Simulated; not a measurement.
**BN: elastic constants**

Aim: the elastic tensor from the stress of slightly strained cells, and the moduli that follow. Runs: cell and atoms relaxed (PAW); elastic constants (PAW); in-plane strain -0.02, out-of-plane length and atoms relaxed (PAW); in-plane strain -0.01, out-of-plane length and atoms relaxed (PAW); in-plane strain -0.005, out-of-plane length and atoms relaxed (PAW); in-plane strain +0.005, out-of-plane length and atoms relaxed (PAW); in-plane strain +0.01, out-of-plane length and atoms relaxed (PAW); in-plane strain +0.02, out-of-plane length and atoms relaxed (PAW).

The COD entry's cell or inner coordinates are ideal or old and differ from later refinements, so a difference from it is no clean test against experiment.

Program: an electronic-structure code. Level of theory: DFT PBEsol, frozen-core PAW, scalar-relativistic unless said. These are calculated values, not measurements.

**Measured values to compare with.**

Q: Is the gap direct or indirect, and at what energy does it appear?

A: In bulk crystals it is indirect. Photoluminescence at 8 K from crystals grown at high pressure and temperature shows phonon-assisted lines at 5.76, 5.79, 5.86 and 5.89 eV, which the authors take as proof of an indirect gap [3]. Reflectance of a bulk crystal at 10 K has a maximum at 6.1 eV, assigned to direct excitons [6]. A film laid down on sapphire by pulsed laser deposition absorbs most strongly near 214 nm at room temperature, and a Tauc plot was read as a direct gap of about 5.95 eV [8]. That reading is doubtful as a band gap, since the Tauc construction assumes band-to-band absorption without excitonic effects and the edge here is strongly excitonic. An exciton lies below the quasiparticle gap of its own kind, direct or indirect, by its binding energy, some tenths of an eV, and the phonon-assisted lines lie lower still by the energy of the emitted phonon.

Q: How wide are the valence bands?

A: Angle-resolved photoemission at 25 K, on a bulk-like flake exfoliated onto Nb-doped TiO₂, gives 6.8 eV for the π band and 19.4 eV for the π and σ bands together [5].

Q: What are the zone-centre phonon frequencies?

A: The high-frequency in-plane E₂g Raman mode lies at 1366.6 ± 0.2 cm⁻¹ as a mean over six bulk crystals [1], and at 1365.46 ± 0.04 cm⁻¹ in a floating-zone crystal of natural isotopic composition at 295 K [2]. The difference of 1.1 cm⁻¹ exceeds both stated errors and may come from spectrometer calibration. The interlayer shear mode of the same floating-zone crystal is at 51.78 ± 0.09 cm⁻¹ [2]. The infrared-active in-plane E₁u TO mode, fitted to room-temperature reflectance of three epitaxial films on sapphire between 8 and 60 nm thick, falls between 1367.15 and 1368.66 cm⁻¹ [7]; strain may contribute to this spread.

Q: How strongly do the layers bind?

A: Force microscopy on small mesas in ambient air at room temperature gives a cohesion energy of 0.326 ± 0.026 J/m² when the layers are pulled apart and 0.372 ± 0.015 J/m² when they are sheared [4]. The authors suggest that a little friction raises the shear result [4]. The first value is therefore the better one to set beside a calculated interlayer binding energy.

Q: What does pressure do?

A: Earlier work quoted in [3] found that the absorption edge moves down by 36 ± 1 meV/GPa up to 2.3 GPa. Other earlier measurements, also quoted there, show the high- and low-frequency E₂g modes rising by about 4 and 5 cm⁻¹/GPa between 0 and 11 GPa, and place the change to wurtzite BN near 13 GPa [3]. That pressure probably marks a kinetic onset on compression, so it is not a test of the enthalpy crossing between the two phases.

Sources

[1] "Raman Signature and Phonon Dispersion of Atomically Thin Boron Nitride" (2020, arXiv:2008.01656)
[2] "Growth of hexagonal BN crystals by traveling-solvent floating zone" (2024, arXiv:2412.17195)
[3] "Spontaneous emission of color centers at 4eV in hexagonal boron nitride under hydrostatic pressure" (2019, arXiv:1905.07985)
[4] "Direct measurements of interfacial adhesion in 2D materials and van der Waals heterostructures in ambient air" (2020, doi:10.1038/s41467-020-19411-7)
[5] "Electronic Structure of Exfoliated and Epitaxial Hexagonal Boron Nitride" (2018, arXiv:1807.11252)
[6] "Direct band-gap crossover in epitaxial monolayer boron nitride" (2019, doi:10.1038/s41467-019-10610-5)
[7] "Temperature induced giant shift of phonon energy in epitaxial boron nitride layers" (2022, arXiv:2204.12905)
[8] "Unidirectional domain growth of hexagonal boron nitride thin films" (2022, arXiv:2208.09469)

The values used for the comparison:

“Anisotropic thermo-mechanical response of layered hexagonal boron nitride and black phosphorus: application as a simultaneous pressure and temperature sensor”, 2023, arxiv:2307.07533 reports, for a powder of BN at 300 K: bulk modulus 27.4 ± 0.9 GPa.

How close the calculation comes is told below.

**1. The system as given**

It takes space group P6_3/mmc (No. 194, hexagonal). The conventional cell has a = 2.498 Å, b = 2.498 Å, c = 6.636 Å, α = 90.00°, β = 90.00°, γ = 120.00°. B (site symmetry -6m2) is surrounded by 3 N at 1.44 Å. N (site symmetry -6m2) has 3 B at 1.44 Å as nearest neighbours.

As a file:

```
CELL_PARAMETERS angstrom
2.49824 0.00000 0.00000
-1.24912 2.16354 0.00000
0.00000 0.00000 6.63570
ATOMIC_POSITIONS crystal
B 0.33333 0.66667 0.25000
B 0.66667 0.33333 0.75000
N 0.33333 0.66667 0.75000
N 0.66667 0.33333 0.25000
```

Cartesian axes are those of the input's lattice vectors. The structure goes back to a database entry.

**2. Cell and atoms relaxed, PAW**

File input.yaml:

```yaml
crystal:
  lattice:
    - [2.49824000002, 0.0, 0.0]
    - [-1.24912000001, 2.16353930477, 0.0]
    - [0.0, 0.0, 6.6357]
  atoms:
    - { symbol: B, position: [0.333333333333, 0.666666666667, 0.25] }
    - { symbol: B, position: [0.666666666667, 0.333333333333, 0.75] }
    - { symbol: "N", position: [0.333333333333, 0.666666666667, 0.75] }
    - { symbol: "N", position: [0.666666666667, 0.333333333333, 0.25] }
kpoints:
  mp_grid: { grid: [16, 16, 6] }
scf:
  occupations: { method: fermi_dirac, width: 0.1 }
hamiltonian:
  xc: pbesol
  pseudopotentials: { kind: paw }
relax:
  f_tol: 0.002
  max_steps: 80
  cell: {}
output:
  forces: true
  stress: true
```

Launch:

```bash
> dft run input.yaml --threads 1 --pin off --max-ram 3072MiB --backend cpu --events-out ev --progress --plain --runs-dir out
```

Standard output, shortened:

```text
[...]
Pseudopotentials: kind: paw
Pseudopotential: B, paw, valence charge 3, recommended cutoff 420 eV (normal), B.paw
Pseudopotential: N, paw, valence charge 5, recommended cutoff 420 eV (normal), N.paw
Functional definition: PBEsol
[...]
Crystal: 4 atoms, lattice volume = 35.866 Å³
Basis set: ecut = 420 eV, 689 PW (Γ), exchange–correlation on 36×36×90 points (8 copies of the dense FFT grid, shifted against one another)
Bands: 12, of which v1, the nominal top of the filled ones, is band 8 counted from 1 (7 counted from 0)
Symmetry: 24 space group operations
Space group: P63/mmc (ITA 194), of the structure as read, at distance tolerance 3.3e-5 Å
k-points: 120 of 1536
[...]
relax step   5: F+E_penalty+E_count = -1067.55626988 eV  Δ(F+E_penalty+E_count) = +1.059e-3 eV  max|allowed force component| = 2.972e-16 eV/Å  Δτ_max = 0.0000 Å  P = +0.000 GPa  Ω = 37.399 Å³  energy of the carried Pulay correction = -1.786e-3 eV  (5 SCF iters, dr2 threshold 4.00e-7 eV, accepted)
[...]
relax step   6: F+E_penalty+E_count = -1067.55538703 eV  Δ(F+E_penalty+E_count) = +8.829e-4 eV  max|allowed force component| = 3.539e-16 eV/Å  Δτ_max = 0.0000 Å  P = -0.019 GPa  Ω = 37.623 Å³  energy of the carried Pulay correction = -2.781e-3 eV  (5 SCF iters, dr2 threshold 5.66e-8 eV, accepted)
[...]
SCF iter   1: F=—  HF=-1067.558425 eV  |F-HF|=—  |Δ(HF+E_count)|=         —  Δρ=1.50e-4  dr2=1.13e-6  ethr=1.42e-7  ⟨swp⟩=3.1  Hψ=12352  notcnv=0
```

**3. The output, continued: cell and atoms relaxed by PAW**

The log, continued:

```text
preconditioner: auto → none  [insulator: Δε(μ)=4.216 eV  Ē_g=15.648 eV  σ=0.100 eV  W_gap=1.00  n_scr=4 (ndim 8)  ℏωp=24.2 eV  f_vac=0.032  D(μ)=0.00/eV (n_scr^D=0)  ε∞_Penn≈3.4]
SCF iter   2: F=—  HF=-1067.558460 eV  |F-HF|=—  |Δ(HF+E_count)|=   3.47e-5  Δρ=7.29e-5  dr2=2.62e-7  ethr=7.04e-9  ⟨swp⟩=2.0  Hψ=2225  notcnv=0
SCF iter   3: F=—  HF=-1067.558462 eV  |F-HF|=—  |Δ(HF+E_count)|=   1.82e-6  Δρ=2.35e-5  dr2=7.09e-8  ethr=1.64e-9  ⟨swp⟩=2.0  Hψ=2380  notcnv=0
SCF iter   4: F=—  HF=-1067.558462 eV  |F-HF|=—  |Δ(HF+E_count)|=   1.25e-7  Δρ=2.68e-6  dr2=6.68e-10  ethr=4.43e-10  ⟨swp⟩=2.0  Hψ=2400  notcnv=0
SCF iter   5: F=-1067.558462 eV  HF=-1067.558462 eV  |F-HF|=6.37e-12  |Δ(HF+E_count)|=   2.20e-9  Δρ=2.25e-7  dr2=1.09e-11  ethr=1.00e-12  ⟨swp⟩=3.0  Hψ=6025  notcnv=0
SCF 7 converged in 5 iterations: F = -1067.558462 eV  dr2 = 1.09e-11
relax step   7: F+E_penalty+E_count = -1067.55846215 eV  Δ(F+E_penalty+E_count) = -3.075e-3 eV  max|allowed force component| = 1.492e-16 eV/Å  Δτ_max = 0.0000 Å  P = +0.038 GPa  Ω = 37.623 Å³  stress off target by 1.78e-1 GPa  SCF on the basis re-selected at this cell (its energy is not comparable with the rows above)  (5 SCF iters)
basis re-selected at this cell: Δ(F+E_penalty+E_count) = -3.075e-3 eV, ΔP = +0.057 GPa vs the last step (what re-selecting the basis moved, of the pressure what is left beyond the Pulay correction that the steps carried, after the strain that the cell walked since its last selection, with what the two solves' SCF thresholds leave and, on support functions, any second-order correction that the steps lacked; it is no measure of the basis error at this ecutwfc). This SCF's stress stands 1.78e-1 GPa from its target on what of the cell is left free (relax.cell.stress_tol is 5.00e-2 GPa) and its largest allowed force component is 1.49e-16 eV/Å (relax.f_tol is 2.00e-3 eV/Å): not within both, so this SCF does not close the relaxation
Crystal: 4 atoms, lattice volume = 37.867 Å³
iter 1 solved again at ethr=2.55e-6 eV; its pass at ethr=3.10e-3 eV (dr2=4.08e-4 eV) is discarded
SCF iter   1: F=—  HF=-1067.557628 eV  |F-HF|=—  |Δ(HF+E_count)|=         —  Δρ=7.30e-4  dr2=2.87e-4  ethr=2.55e-6  ⟨swp⟩=2.0  Hψ=10701  notcnv=0
preconditioner: auto → none  [insulator: Δε(μ)=4.224 eV  Ē_g=15.633 eV  σ=0.100 eV  W_gap=1.00  n_scr=4 (ndim 8)  ℏωp=24.1 eV  f_vac=0.039  D(μ)=0.00/eV (n_scr^D=0)  ε∞_Penn≈3.4]
SCF iter   2: F=—  HF=-1067.557584 eV  |F-HF|=—  |Δ(HF+E_count)|=   4.41e-5  Δρ=3.92e-4  dr2=3.97e-5  ethr=1.80e-6  ⟨swp⟩=2.0  Hψ=2153  notcnv=0
SCF iter   3: F=—  HF=-1067.557613 eV  |F-HF|=—  |Δ(HF+E_count)|=   2.98e-5  Δρ=1.37e-4  dr2=6.84e-6  ethr=2.48e-7  ⟨swp⟩=2.6  Hψ=2516  notcnv=0
SCF iter   4: F=—  HF=-1067.557616 eV  |F-HF|=—  |Δ(HF+E_count)|=   2.19e-6  Δρ=3.21e-5  dr2=1.84e-7  ethr=4.27e-8  ⟨swp⟩=2.9  Hψ=2473  notcnv=0
SCF iter   5: F=-1067.557616 eV  HF=-1067.557616 eV  |F-HF|=2.51e-10  |Δ(HF+E_count)|=   2.10e-7  Δρ=2.38e-6  dr2=1.62e-9  ethr=4.93e-10  ⟨swp⟩=4.0  Hψ=4795  notcnv=0
SCF 8 converged in 5 iterations: F = -1067.557616 eV  dr2 = 1.62e-9
relax step   8: F+E_penalty+E_count = -1067.55761577 eV  Δ(F+E_penalty+E_count) = +8.464e-4 eV  max|allowed force component| = 2.776e-17 eV/Å  Δτ_max = 0.0000 Å  P = +0.021 GPa  Ω = 37.867 Å³  energy of the carried Pulay correction = -1.021e-3 eV  (5 SCF iters, dr2 threshold 7.89e-8 eV, accepted)
Crystal: 4 atoms, lattice volume = 37.962 Å³
iter 1 solved again at ethr=3.82e-7 eV; its pass at ethr=3.10e-3 eV (dr2=6.11e-5 eV) is discarded
SCF iter   1: F=—  HF=-1067.557204 eV  |F-HF|=—  |Δ(HF+E_count)|=         —  Δρ=2.85e-4  dr2=4.46e-5  ethr=3.82e-7  ⟨swp⟩=2.0  Hψ=10342  notcnv=0
preconditioner: auto → none  [insulator: Δε(μ)=4.231 eV  Ē_g=15.631 eV  σ=0.100 eV  W_gap=1.00  n_scr=4 (ndim 8)  ℏωp=24.1 eV  f_vac=0.039  D(μ)=0.00/eV (n_scr^D=0)  ε∞_Penn≈3.4]
SCF iter   2: F=—  HF=-1067.557222 eV  |F-HF|=—  |Δ(HF+E_count)|=   1.81e-5  Δρ=1.52e-4  dr2=6.02e-6  ethr=2.79e-7  ⟨swp⟩=2.0  Hψ=2153  notcnv=0
SCF iter   3: F=—  HF=-1067.557223 eV  |F-HF|=—  |Δ(HF+E_count)|=   7.75e-7  Δρ=5.26e-5  dr2=1.03e-6  ethr=3.76e-8  ⟨swp⟩=2.5  Hψ=2468  notcnv=0
SCF iter   4: F=—  HF=-1067.557222 eV  |F-HF|=—  |Δ(HF+E_count)|=   2.44e-7  Δρ=1.26e-5  dr2=2.87e-8  ethr=6.44e-9  ⟨swp⟩=3.0  Hψ=2483  notcnv=0
SCF iter   5: F=—  HF=-1067.557222 eV  |F-HF|=—  |Δ(HF+E_count)|=   3.27e-8  Δρ=9.00e-7  dr2=2.32e-10  ethr=1.79e-10  ⟨swp⟩=2.7  Hψ=2315  notcnv=0
SCF iter   6: F=-1067.557222 eV  HF=-1067.557222 eV  |F-HF|=4.55e-13  |Δ(HF+E_count)|=  6.80e-11  Δρ=1.62e-7  dr2=5.96e-12  ethr=1.00e-12  ⟨swp⟩=4.5  Hψ=4956  notcnv=0
SCF 9 converged in 6 iterations: F = -1067.557222 eV  dr2 = 5.96e-12
relax step   9: F+E_penalty+E_count = -1067.55722243 eV  Δ(F+E_penalty+E_count) = +3.933e-4 eV  max|allowed force component| = 5.725e-16 eV/Å  Δτ_max = 0.0000 Å  P = +0.003 GPa  Ω = 37.962 Å³  energy of the carried Pulay correction = -1.429e-3 eV  (6 SCF iters, accepted)
iter 1 solved again at ethr=1.36e-7 eV; its pass at ethr=3.10e-3 eV (dr2=2.18e-5 eV) is discarded
SCF iter   1: F=—  HF=-1067.558678 eV  |F-HF|=—  |Δ(HF+E_count)|=         —  Δρ=7.55e-5  dr2=2.67e-7  ethr=1.36e-7  ⟨swp⟩=3.1  Hψ=12342  notcnv=0
preconditioner: auto → none  [insulator: Δε(μ)=4.233 eV  Ē_g=15.633 eV  σ=0.100 eV  W_gap=1.00  n_scr=4 (ndim 8)  ℏωp=24.1 eV  f_vac=0.036  D(μ)=0.00/eV (n_scr^D=0)  ε∞_Penn≈3.4]
SCF iter   2: F=—  HF=-1067.558704 eV  |F-HF|=—  |Δ(HF+E_count)|=   2.65e-5  Δρ=3.65e-5  dr2=6.05e-8  ethr=1.67e-9  ⟨swp⟩=2.0  Hψ=2354  notcnv=0
SCF iter   3: F=—  HF=-1067.558705 eV  |F-HF|=—  |Δ(HF+E_count)|=   6.73e-7  Δρ=1.07e-5  dr2=1.75e-8  ethr=3.78e-10  ⟨swp⟩=2.0  Hψ=2376  notcnv=0
SCF iter   4: F=—  HF=-1067.558705 eV  |F-HF|=—  |Δ(HF+E_count)|=   3.02e-8  Δρ=1.35e-6  dr2=1.73e-10  ethr=1.09e-10  ⟨swp⟩=2.0  Hψ=2379  notcnv=0
SCF iter   5: F=-1067.558705 eV  HF=-1067.558705 eV  |F-HF|=9.09e-13  |Δ(HF+E_count)|=  6.83e-10  Δρ=1.60e-7  dr2=6.78e-12  ethr=1.00e-12  ⟨swp⟩=4.2  Hψ=4826  notcnv=0
SCF 10 converged in 5 iterations: F = -1067.558705 eV  dr2 = 6.78e-12
relax step  10: F+E_penalty+E_count = -1067.55870511 eV  Δ(F+E_penalty+E_count) = -1.483e-3 eV  max|allowed force component| = 5.771e-16 eV/Å  Δτ_max = 0.0000 Å  P = +0.019 GPa  Ω = 37.962 Å³  stress off target by 7.41e-2 GPa  SCF on the basis re-selected at this cell (its energy is not comparable with the rows above)  (5 SCF iters)
basis re-selected at this cell: Δ(F+E_penalty+E_count) = -1.483e-3 eV, ΔP = +0.017 GPa vs the last step (what re-selecting the basis moved, of the pressure what is left beyond the Pulay correction that the steps carried, after the strain that the cell walked since its last selection, with what the two solves' SCF thresholds leave and, on support functions, any second-order correction that the steps lacked; it is no measure of the basis error at this ecutwfc). This SCF's stress stands 7.41e-2 GPa from its target on what of the cell is left free (relax.cell.stress_tol is 5.00e-2 GPa) and its largest allowed force component is 5.77e-16 eV/Å (relax.f_tol is 2.00e-3 eV/Å): not within both, so this SCF does not close the relaxation
Crystal: 4 atoms, lattice volume = 38.107 Å³
Basis set: ecut = 420 eV, 761 PW (Γ), exchange–correlation on 36×36×96 points (8 copies of the dense FFT grid, shifted against one another)
iter 1 solved again at ethr=8.86e-7 eV; its pass at ethr=3.10e-3 eV (dr2=1.42e-4 eV) is discarded
SCF iter   1: F=—  HF=-1067.558136 eV  |F-HF|=—  |Δ(HF+E_count)|=         —  Δρ=4.31e-4  dr2=1.02e-4  ethr=8.86e-7  ⟨swp⟩=2.0  Hψ=10500  notcnv=0
preconditioner: auto → none  [insulator: Δε(μ)=4.238 eV  Ē_g=15.623 eV  σ=0.100 eV  W_gap=1.00  n_scr=4 (ndim 8)  ℏωp=24.1 eV  f_vac=0.042  D(μ)=0.00/eV (n_scr^D=0)  ε∞_Penn≈3.4]
SCF iter   2: F=—  HF=-1067.558120 eV  |F-HF|=—  |Δ(HF+E_count)|=   1.58e-5  Δρ=2.31e-4  dr2=1.39e-5  ethr=6.37e-7  ⟨swp⟩=2.0  Hψ=2153  notcnv=0
SCF iter   3: F=—  HF=-1067.558144 eV  |F-HF|=—  |Δ(HF+E_count)|=   2.36e-5  Δρ=7.99e-5  dr2=2.36e-6  ethr=8.67e-8  ⟨swp⟩=2.5  Hψ=2506  notcnv=0
SCF iter   4: F=—  HF=-1067.558144 eV  |F-HF|=—  |Δ(HF+E_count)|=   4.65e-7  Δρ=1.90e-5  dr2=6.52e-8  ethr=1.47e-8  ⟨swp⟩=2.9  Hψ=2444  notcnv=0
SCF iter   5: F=-1067.558144 eV  HF=-1067.558144 eV  |F-HF|=4.93e-11  |Δ(HF+E_count)|=   7.45e-8  Δρ=1.34e-6  dr2=5.15e-10  ethr=8.57e-11  ⟨swp⟩=4.2  Hψ=4839  notcnv=0
SCF 11 converged in 5 iterations: F = -1067.558144 eV  dr2 = 5.15e-10
relax step  11: F+E_penalty+E_count = -1067.55814438 eV  Δ(F+E_penalty+E_count) = +5.607e-4 eV  max|allowed force component| = 2.776e-16 eV/Å  Δτ_max = 0.0000 Å  P = +0.001 GPa  Ω = 38.107 Å³  energy of the carried Pulay correction = -5.970e-4 eV  (5 SCF iters, dr2 threshold 1.37e-8 eV, accepted)
iter 1 solved again at ethr=1.25e-7 eV; its pass at ethr=3.10e-3 eV (dr2=2.01e-5 eV) is discarded
SCF iter   1: F=—  HF=-1067.558770 eV  |F-HF|=—  |Δ(HF+E_count)|=         —  Δρ=3.43e-5  dr2=5.46e-8  ethr=1.25e-7  ⟨swp⟩=3.1  Hψ=12463  notcnv=0
preconditioner: auto → none  [insulator: Δε(μ)=4.240 eV  Ē_g=15.626 eV  σ=0.100 eV  W_gap=1.00  n_scr=4 (ndim 8)  ℏωp=24.1 eV  f_vac=0.041  D(μ)=0.00/eV (n_scr^D=0)  ε∞_Penn≈3.4]
SCF iter   2: F=—  HF=-1067.558792 eV  |F-HF|=—  |Δ(HF+E_count)|=   2.26e-5  Δρ=1.64e-5  dr2=1.14e-8  ethr=3.41e-10  ⟨swp⟩=2.0  Hψ=2400  notcnv=0
SCF iter   3: F=—  HF=-1067.558793 eV  |F-HF|=—  |Δ(HF+E_count)|=   2.23e-7  Δρ=4.80e-6  dr2=2.70e-9  ethr=7.12e-11  ⟨swp⟩=2.1  Hψ=2241  notcnv=0
SCF iter   4: F=-1067.558793 eV  HF=-1067.558793 eV  |F-HF|=1.38e-10  |Δ(HF+E_count)|=   1.34e-8  Δρ=6.01e-7  dr2=3.74e-11  ethr=1.00e-12  ⟨swp⟩=3.6  Hψ=6439  notcnv=0
SCF 12 converged in 4 iterations: F = -1067.558793 eV  dr2 = 3.74e-11
relax step  12: F+E_penalty+E_count = -1067.55879266 eV  Δ(F+E_penalty+E_count) = -6.483e-4 eV  max|allowed force component| = 1.850e-16 eV/Å  Δτ_max = 0.0000 Å  P = +0.008 GPa  Ω = 38.107 Å³  stress off target by 3.61e-2 GPa  SCF on the basis re-selected at this cell (its energy is not comparable with the rows above)  (4 SCF iters)
basis re-selected at this cell: Δ(F+E_penalty+E_count) = -6.483e-4 eV, ΔP = +0.007 GPa vs the last step (what re-selecting the basis moved, of the pressure what is left beyond the Pulay correction that the steps carried, after the strain that the cell walked since its last selection, with what the two solves' SCF thresholds leave and, on support functions, any second-order correction that the steps lacked; it is no measure of the basis error at this ecutwfc). This SCF's stress stands 3.61e-2 GPa from its target on what of the cell is left free (relax.cell.stress_tol is 5.00e-2 GPa) and its largest allowed force component is 1.85e-16 eV/Å (relax.f_tol is 2.00e-3 eV/Å): within both
SCF converged after 4 iterations
Free energy (F): -1067.558793 eV
Harris-Foulkes:  -1067.558793 eV  (|F-HF|=1.38e-10)
Internal energy: -1067.558793 eV  (E = F + TS)
E sigma→0 (E₀):  -1067.558793 eV
Fermi energy:    6.286903 eV
--- Per-component energies (eV) ---
  E_band       = -48.239458
  E_kinetic    = 365.379155
  E_local      = -748.360293  (includes V_loc(G=0)·N_el)
  E_nonlocal   = 115.978549
  E_hartree    = 245.955156
  E_xc         = -182.344264
  E_vxc        = -227.208305  (∫ρ·V_xc dr)
  E_paw        = -397.849233  (= ΣΔE_a)
  E_vpaw       = -45.939161  (= ΣTr[D̂ρ^β])
  E_aug_tail   = 0.000196  (compensation charges beyond the density's cutoff)
  E_ewald      = -466.403677
  E_core_change = 0.085620  (= ΣΔE_core)
  E_smearing   = -0.000000  (= −TS)
  E_closure    = 0.000000  (closes the sum)
  Σ components = -1067.558793   (vs F -1067.558793, Δ=0.00e0)
--- Forces (eV/Å), atoms counted from 1 ---
  atom   1  B     -0.00000000     0.00000000    -0.00000000
  atom   2  B     -0.00000000    -0.00000000     0.00000000
  atom   3  N      0.00000000     0.00000000     0.00000000
  atom   4  N     -0.00000000    -0.00000000    -0.00000000
  max |Σ_I F_I| component: 1.57e-16 eV/Å
--- Stress (GPa, compression-positive) ---
       -0.006323      -0.000000      -0.000000
       -0.000000      -0.006323      -0.000000
       -0.000000      -0.000000       0.036107
  P = ⅓ Tr σ = 0.0078 GPa (0.078 kbar)
--- Relaxed structure (8 steps of the walk, 8 accepted, 4 SCFs on fresh bases) ---
  F+E_penalty+E_count = -1067.55879266 eV   max|allowed force component| = 1.850e-16 eV/Å   (the final SCF, on the basis selected at the relaxed cell)
  cell:  # Å, volume = 38.1068 Å³
    - [2.504352368124899, 0.0, 0.0]
    - [-1.2521761840624495, 2.168832770823881, 0.0]
    - [0.0, 0.0, 7.015864231486984]
  atoms:
    - { symbol: B, position: [0.33333333333333337, 0.6666666666666667, 0.25000000000000006] }
    - { symbol: B, position: [0.6666666666666667, 0.33333333333333337, 0.7500000000000002] }
    - { symbol: N, position: [0.33333333333333337, 0.6666666666666667, 0.7500000000000002] }
    - { symbol: N, position: [0.6666666666666667, 0.33333333333333337, 0.25000000000000006] }
```

It took 28 s on 1 thread of Intel Xeon Platinum 8375C at 2.90GHz (Ice Lake), shared host; peak memory 0.38 GiB.

Step by step:

```csv
step,energy from step 1 (eV/cell),largest force component (eV/Å),pressure (GPa),volume (Å³)
1,0.0000,0.0000,2.15,35.87
2,-0.0006,0.0000,0.65,36.67
3,0.0003,0.0000,0.02,36.97
4,-0.0054,0.0000,0.25,36.97
5,-0.0043,0.0000,0.00,37.40
6,-0.0034,0.0000,-0.02,37.62
7,-0.0065,0.0000,0.04,37.62
8,-0.0057,0.0000,0.02,37.87
9,-0.0053,0.0000,0.00,37.96
10,-0.0068,0.0000,0.02,37.96
11,-0.0062,0.0000,0.00,38.11
12,-0.0068,0.0000,0.01,38.11
```

Step 1 is the start. Steps 4, 7, 10, 12 repeat the geometry before on a plane-wave basis chosen anew for that cell, so the energy can jump there without any move; the table keeps such jumps.

| input's cell | before | after | change |
| --- | --- | --- | --- |
| a (Å) | 2.498 | 2.504 | +0.2 % |
| b (Å) | 2.498 | 2.504 | +0.2 % |
| c (Å) | 6.636 | 7.016 | +5.7 % |
| volume (Å³/atom) | 8.97 | 9.53 | +6.2 % |

(Part 1 of 4 ends here.)
